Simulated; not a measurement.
# NaPt: which structure is lowest, part 3 of 4

Aim: relax 2 candidate structures of NaPt by the same steps and rank them by energy.

DFT r2SCAN, scalar-relativistic, plane waves, PAW.

## Step 8: Reference for the rattle test (candidate B)

Input file input.yaml:

```yaml
crystal:
  lattice:
    - [0.0, -3.236909254, 0.0]
    - [-6.4738185081, 0.0, 0.0]
    - [0.0, 0.0, -6.4738185081]
  atoms:
    - { symbol: Na, position: [1.0, 1.0, 1.0] }
    - { symbol: Na, position: [1.0, 1.0, 0.5] }
    - { symbol: Na, position: [1.0, 0.5, 1.0] }
    - { symbol: Na, position: [1.0, 0.5, 0.5] }
    - { symbol: Pt, position: [0.5, 0.75, 0.75] }
    - { symbol: Pt, position: [0.5, 0.75, 0.25] }
    - { symbol: Pt, position: [0.5, 0.25, 0.75] }
    - { symbol: Pt, position: [0.5, 0.25, 0.25] }
basis:
  ecutwfc: 500
kpoints:
  mp_grid: { grid: [8, 4, 4] }
hamiltonian:
  xc: r2scan
scf:
  occupations: { method: gaussian, width: 0.1 }
output:
  forces: true
  stress: true
  eigenvalues: true
```

Command:

```bash
$ dft run input.yaml --threads 1 --pin off --max-ram 2560MiB --backend cpu --events-out ev --progress --plain --runs-dir out
```

The log of the run, cut to the lines that bear on the results:

```text
[...]
SCF converged after 8 iterations
Free energy (F): -56100.421607 eV
[...]
E sigma→0 (E₀):  -56100.415066 eV
Entropy (-TS):   -0.013083 eV (-1.635 meV/atom)
Fermi energy:    11.459696 eV
[...]
--- Forces (eV/Å), atoms counted from 1 ---
  atom   1  Na    -0.00000000     0.00000000     0.00000000
  atom   2  Na    -0.00000000     0.00000000     0.00000000
  atom   3  Na    -0.00000000     0.00000000    -0.00000000
[...]
  atom   5  Pt    -0.00000000    -0.00000000     0.00000000
  atom   6  Pt    -0.00000000    -0.00000000    -0.00000000
  atom   7  Pt     0.00000000    -0.00000000    -0.00000000
  atom   8  Pt     0.00000000    -0.00000000     0.00000000
[...]
--- Stress (GPa, compression-positive) ---
       -0.032924       0.000000       0.000000
       -0.000000      -0.032924       0.000000
        0.000000       0.000000      -0.032924
  P = ⅓ Tr σ = -0.0329 GPa (-0.329 kbar)
--- Band table (eV; the first three rows and the last of 30) ---
[...]
```

Wall time 27 s (1 thread of Intel Xeon Platinum 8259CL at 2.50GHz (Skylake/Cascade Lake), shared host); peak memory 0.79 GiB.

The cell is 4 times the relaxed one, so that distortions of longer period can show.

(Continued in part 4 of 4.)
